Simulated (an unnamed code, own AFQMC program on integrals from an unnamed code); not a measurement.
**The aluminium atom (doublet): quantum Monte Carlo beside coupled cluster, cc-pVDZ**

Aim: compute the aluminium atom (doublet) with auxiliary-field quantum Monte Carlo on the same integrals as coupled cluster, and set the energies side by side.

Program: unnamed code, Gaussian basis, and an in-house AFQMC program on its integrals; all values are calculated. Level of theory: cc-pVDZ, frozen cores. These are calculated values, not measurements.

Plan: Full CI; PBE (unrestricted); CCSD(T) on UHF; r2SCAN (unrestricted); PBE0 (unrestricted); B3LYP (unrestricted); wB97M-V (unrestricted); Full CI; B2PLYP (unrestricted); Full CI (quartet); Phaseless AFQMC, CISD trial on UHF; Phaseless AFQMC, single-determinant trial on UHF; Free-projection AFQMC, CISD trial on UHF.

## Step 1: The atom

A free atom, in its lowest state of this spin that the program finds.

1 atom, charge 0, spin multiplicity 2.

## Step 2: Full CI

in.yaml reads:

```yaml
crystal:
  periodic: [false, false, false]
  atoms:
    - {symbol: Al, position_ang: [0.000000, 0.000000, 0.000000]}
basis:
  gaussian: {orbitals: cc-pVDZ}
magnetization: {spin_polarized: false, initial_magnetization: 1}
correlation: {method: fci, electrons: outside_noble_gas}
```

The run is started by

```sh
dft run in.yaml --threads 1 --pin off --events-out ev --progress --plain --max-ram 24576MiB --backend cuda --devices 0, --max-vram 18GiB
```

What it wrote:

```text
Functional definition: HF
  name "HF"
  cite "Fock, Z. Phys. 61, 126 (1930) doi:10.1007/BF01340294"
  parent pbe
  exchange = exact_x
  correlation = 0
134 factors; integrals over basis functions are off by at most 3.1e-8 eV
mean field evaluation 1: about -6581.4984 eV, gradient 2.1e0 eV
mean field evaluation 2: about -6581.4984 eV, gradient 2.1e0 eV
mean field evaluation 4: about -6581.6217 eV, gradient 2.0e-1 eV
mean field evaluation 8: about -6581.6216 eV, gradient 2.8e-6 eV
mean field evaluation 16: about -6581.6216 eV, gradient 8.5e-4 eV
mean field -6581.62162195 eV, -241.8701334234 hartree, gradient 1.0e-6 eV, S^2 0.750000; 3 other end points of the search recorded, 0 dependent functions left out
mean field evaluation 32: about -6581.5300 eV, gradient 2.8e0 eV
5 core orbitals not correlated: weight in the atoms' cores, before any rotation towards them, 1.000 or more for the frozen orbitals, at most 0.000 for the correlated occupied ones
reference -6581.62162195 eV, -241.8701334234 hartree; 2, 1 occupied and 11, 12 virtual orbitals, 134 factors
state -6583.02278314 eV, -241.9216251472 hartree
Total energy: -6583.02278314 eV, -241.9216251472 hartree
```

It took 1.6 s on 1 × NVIDIA H100 80GB HBM3 with 1 thread of AMD EPYC 7R13 (Zen 3), shared host.

From the report: 132 determinants, symmetry B3u.

## Step 3: PBE (unrestricted)

in.yaml reads:

```yaml
crystal:
  periodic: [false, false, false]
  atoms:
    - {symbol: Al, position_ang: [0.000000, 0.000000, 0.000000]}
basis:
  gaussian: {orbitals: cc-pVDZ}
magnetization: {spin_polarized: true, initial_magnetization: 1}
hamiltonian: {xc: {name: PBE}}
output: {orbitals: {seedname: orbitals}}
```

The run is started by

```sh
dft run in.yaml --threads 1 --pin off --events-out ev --progress --plain --max-ram 8192MiB --backend cpu
```

What it wrote:

```text
Functional definition: PBE
  name "PBE"
  cite "Perdew, Burke & Ernzerhof, Phys. Rev. Lett. 77, 3865 (1996) doi:10.1103/PhysRevLett.77.3865"
  parent pbe
  parameter kappa = 0.804
  parameter beta = 0.06672455060314922
  exchange = pbe_x(kappa = kappa, mu = beta*pi^2/3)
  correlation = pbe_c(beta = beta)
98 factors; integrals over basis functions are off by at most 1.9e-4 eV
mean field evaluation 1: about -6591.1774 eV, gradient 1.4e0 eV
mean field evaluation 2: about -6591.2183 eV, gradient 3.5e-1 eV
mean field evaluation 4: about -6591.2154 eV, gradient 1.1e-1 eV
mean field evaluation 8: about -6591.2155 eV, gradient 5.1e-5 eV
mean field evaluation 16: about -6591.2156 eV, gradient 9.7e-4 eV
mean field evaluation 32: about -6591.2155 eV, gradient 6.7e-3 eV
mean field evaluation 64: about -6591.2155 eV, gradient 5.9e-4 eV
mean field -6591.21553593 eV, -242.2227032592 hartree, gradient 2.8e-5 eV, S^2 0.754471; 7 other end points of the search recorded, 0 dependent functions left out
reference -6591.21556007 eV, -242.2227041462 hartree; 7, 6 occupied and 11, 12 virtual orbitals, 98 factors
Total energy: -6591.21556007 eV, -242.2227041462 hartree
```

It took 0.88 s on 1 thread of AMD EPYC 7R13 (Zen 3), shared host.

From the report: ⟨S²⟩ of the determinant 0.754 (pure doublet: 0.75).

## Step 4: CCSD(T) on UHF

in.yaml: that of step 3 with these lines changed.

```diff
@@ -7,3 +7,2 @@
 magnetization: {spin_polarized: true, initial_magnetization: 1}
-hamiltonian: {xc: {name: PBE}}
-output: {orbitals: {seedname: orbitals}}
+correlation: {method: ccsd_t, electrons: outside_noble_gas, hamiltonian_folder: ham}
```

The run is started by

```sh
dft run in.yaml --threads 1 --pin off --events-out ev --progress --plain --max-ram 24576MiB --backend cuda --devices 0, --max-vram 18GiB
```

What it wrote, cut to the lines that bear on the results:

```text
Functional definition: HF
  name "HF"
  cite "Fock, Z. Phys. 61, 126 (1930) doi:10.1007/BF01340294"
  parent pbe
[...]
98 factors; integrals over basis functions are off by at most 1.9e-4 eV
[...]
mean field -6581.71349053 eV, -241.8735095313 hartree, gradient 1.4e-6 eV, S^2 0.764442; 6 other end points of the search recorded, 0 dependent functions left out
5 core orbitals not correlated: weight in the atoms' cores, before any rotation towards them, 1.000 or more for the frozen orbitals, at most 0.000 for the correlated occupied ones
reference -6581.71349053 eV, -241.8735095313 hartree; 2, 1 occupied and 11, 12 virtual orbitals, 98 factors
second order -0.83184968 eV of doubles, -0.00000000 eV of singles
cycle   1  -1.10888650 eV  change   -2.8e-1 eV  update   6.2e-2
[...]
cycle   9  -1.28098616 eV  change    5.1e-7 eV  update   2.7e-7
perturbative correction -0.01859019 eV, -0.0006831768 hartree
Total energy: -6583.01306687 eV, -241.9212680810 hartree
```

It took 2.1 s on 1 × NVIDIA H100 80GB HBM3 with 1 thread of AMD EPYC 7R13 (Zen 3), shared host.

From the report: ⟨S²⟩ of the determinant 0.764 (pure doublet: 0.75); correlation -1.2996 eV; T1 0.014; largest double amplitude 0.11.

This run also writes the integrals to the folder ham.

## Step 5: r2SCAN (unrestricted)

in.yaml: that of step 4 with these lines changed.

```diff
@@ -7,2 +7,2 @@
 magnetization: {spin_polarized: true, initial_magnetization: 1}
-correlation: {method: ccsd_t, electrons: outside_noble_gas, hamiltonian_folder: ham}
+hamiltonian: {xc: {name: r2SCAN}}
```

The run is started by

```sh
dft run in.yaml --threads 1 --pin off --events-out ev --progress --plain --max-ram 8192MiB --backend cpu
```

What it wrote, cut to the lines that bear on the results:

```text
Functional definition: r2SCAN
  name "r2SCAN"
  cite "Furness, Kaplan, Ning, Perdew & Sun, J. Phys. Chem. Lett. 11, 8208 (2020) doi:10.1021/acs.jpclett.0c02405"
  cite "Furness, Kaplan, Ning, Perdew & Sun, J. Phys. Chem. Lett. 11, 9248 (2020) doi:10.1021/acs.jpclett.0c03077"
  parent r2scan
[...]
98 factors; integrals over basis functions are off by at most 1.9e-4 eV
[...]
mean field -6594.06164017 eV, -242.3272956606 hartree, gradient 3.7e-5 eV, S^2 0.759617; 5 other end points of the search recorded, 0 dependent functions left out
reference -6594.06165089 eV, -242.3272960548 hartree; 7, 6 occupied and 11, 12 virtual orbitals, 98 factors
Total energy: -6594.06165089 eV, -242.3272960548 hartree
```

It took 1.7 s on 1 thread of AMD EPYC 7R13 (Zen 3), shared host.

From the report: ⟨S²⟩ of the determinant 0.760 (pure doublet: 0.75).

## Step 6: PBE0 (unrestricted)

in.yaml: that of step 5 with these lines changed.

```diff
@@ -7,2 +7,3 @@
 magnetization: {spin_polarized: true, initial_magnetization: 1}
-hamiltonian: {xc: {name: r2SCAN}}
+hamiltonian: {xc: {name: PBE0}}
+output: {orbitals: {seedname: orbitals}}
```

Same command.

What it wrote:

```text
Functional definition: PBE0
  name "PBE0"
  cite "Adamo & Barone, J. Chem. Phys. 110, 6158 (1999) doi:10.1063/1.478522"
  cite "Perdew, Burke & Ernzerhof, Phys. Rev. Lett. 77, 3865 (1996) doi:10.1103/PhysRevLett.77.3865"
  parent pbe
  parameter a = 0.25
  parameter kappa = 0.804
  parameter beta = 0.06672455060314922
  exchange = (1 - a)*pbe_x(kappa = kappa, mu = beta*pi^2/3) + a*exact_x
  correlation = pbe_c(beta = beta)
98 factors; integrals over basis functions are off by at most 1.9e-4 eV
mean field evaluation 1: about -6591.8142 eV, gradient 1.5e0 eV
mean field evaluation 2: about -6591.8553 eV, gradient 3.7e-1 eV
mean field evaluation 4: about -6591.8554 eV, gradient 3.3e-2 eV
mean field evaluation 8: about -6591.8554 eV, gradient 5.8e-4 eV
mean field -6591.85539834 eV, -242.2462177688 hartree, gradient 2.5e-5 eV, S^2 0.755810; 0 other end points of the search recorded, 0 dependent functions left out
reference -6591.85541667 eV, -242.2462184426 hartree; 7, 6 occupied and 11, 12 virtual orbitals, 98 factors
Total energy: -6591.85541667 eV, -242.2462184426 hartree
```

Wall time 0.27 s (1 thread of AMD EPYC 7R13 (Zen 3), shared host).

From the report: ⟨S²⟩ of the determinant 0.756 (pure doublet: 0.75).

## Step 7: B3LYP (unrestricted)

in.yaml: that of step 6 with these lines changed.

```diff
@@ -7,3 +7,2 @@
 magnetization: {spin_polarized: true, initial_magnetization: 1}
-hamiltonian: {xc: {name: PBE0}}
-output: {orbitals: {seedname: orbitals}}
+hamiltonian: {xc: {name: B3LYP}}
```

Launched as before.

What it wrote, cut to the lines that bear on the results:

```text
Functional definition: B3LYP
  name "B3LYP"
  cite "Stephens, Devlin, Chabalowski & Frisch, J. Phys. Chem. 98, 11623 (1994) doi:10.1021/j100096a001"
  cite "Becke, Phys. Rev. A 38, 3098 (1988) doi:10.1103/PhysRevA.38.3098"
  cite "Lee, Yang & Parr, Phys. Rev. B 37, 785 (1988) doi:10.1103/PhysRevB.37.785"
  cite "Vosko, Wilk & Nusair, Can. J. Phys. 58, 1200 (1980) doi:10.1139/p80-159"
[...]
98 factors; integrals over basis functions are off by at most 1.9e-4 eV
[...]
mean field -6595.57345197 eV, -242.3828537197 hartree, gradient 4.2e-5 eV, S^2 0.753979; 1 other end points of the search recorded, 0 dependent functions left out
reference -6595.57359671 eV, -242.3828590388 hartree; 7, 6 occupied and 11, 12 virtual orbitals, 98 factors
Total energy: -6595.57359671 eV, -242.3828590388 hartree
```

Wall time 0.4 s (1 thread of AMD EPYC 7R13 (Zen 3), shared host).

From the report: ⟨S²⟩ of the determinant 0.754 (pure doublet: 0.75).

## Step 8: wB97M-V (unrestricted)

in.yaml: that of step 7 with these lines changed.

```diff
@@ -7,2 +7,3 @@
 magnetization: {spin_polarized: true, initial_magnetization: 1}
-hamiltonian: {xc: {name: B3LYP}}
+hamiltonian: {xc: {name: wB97M-V}}
+output: {orbitals: {seedname: orbitals}}
```

Launched as before.

What it wrote, cut to the lines that bear on the results:

```text
Functional definition: wB97M-V
  name "wB97M-V"
  cite "Mardirossian & Head-Gordon, J. Chem. Phys. 144, 214110 (2016) doi:10.1063/1.4952647"
  cite "Becke, J. Chem. Phys. 107, 8554 (1997) doi:10.1063/1.475007"
  cite "Vydrov & Van Voorhis, J. Chem. Phys. 133, 244103 (2010) doi:10.1063/1.3521275"
  # Of w^i u^j: cxij and so on, Table III.
[...]
  gx(w, u) = 1 - cx + cx01*u + cx10*w
  gss(w, u) = css00 + css04*u^4 + css10*w + css20*w^2 + css43*w^4*u^3
  gos(w, u) = cos00 + cos10*w + (cos20 + cos21*u)*w^2 + (cos60 + cos61*u)*w^6
[...]
      + integral(e_c_pw_mod_opposite_spin*gos(b97_w_opposite, b97_u_opposite)) + vv10(b, c)
98 factors; integrals over basis functions are off by at most 1.9e-4 eV
55 factors; integrals over basis functions are off by at most 2.2e-5 eV
[...]
mean field -6594.57208520 eV, -242.3460541697 hartree, gradient 2.2e-5 eV, S^2 0.750540; 0 other end points of the search recorded, 0 dependent functions left out
reference -6594.57210955 eV, -242.3460550643 hartree; 7, 6 occupied and 11, 12 virtual orbitals, 98 factors
Total energy: -6594.57210955 eV, -242.3460550643 hartree
```

Run time: 0.85 s. Hardware: 1 thread of AMD EPYC 7R13 (Zen 3), shared host.

From the report: ⟨S²⟩ of the determinant 0.751 (pure doublet: 0.75).

## Step 9: Full CI

in.yaml reads:

```yaml
hamiltonian:
  integrals:
    folder: ../ham
correlation: {method: fci}
```

The run is started by

```sh
dft run in.yaml --threads 1 --pin off --events-out ev --progress --plain --max-ram 24576MiB --backend cuda --devices 0, --max-vram 18GiB
```

What it wrote:

```text
Functional definition: HF
  name "HF"
  cite "Fock, Z. Phys. 61, 126 (1930) doi:10.1007/BF01340294"
  parent pbe
  exchange = exact_x
  correlation = 0
reference -6581.71349053 eV, -241.8735095313 hartree; 2, 1 occupied and 11, 12 virtual orbitals, 98 factors
state -6583.02286102 eV, -241.9216280093 hartree
Total energy: -6583.02286102 eV, -241.9216280093 hartree
```

It took 2.1 s on 1 × NVIDIA H100 80GB HBM3 with 1 thread of AMD EPYC 7R13 (Zen 3), shared host.

From the report: 132 determinants.

(Continued in part 2 of 2.)
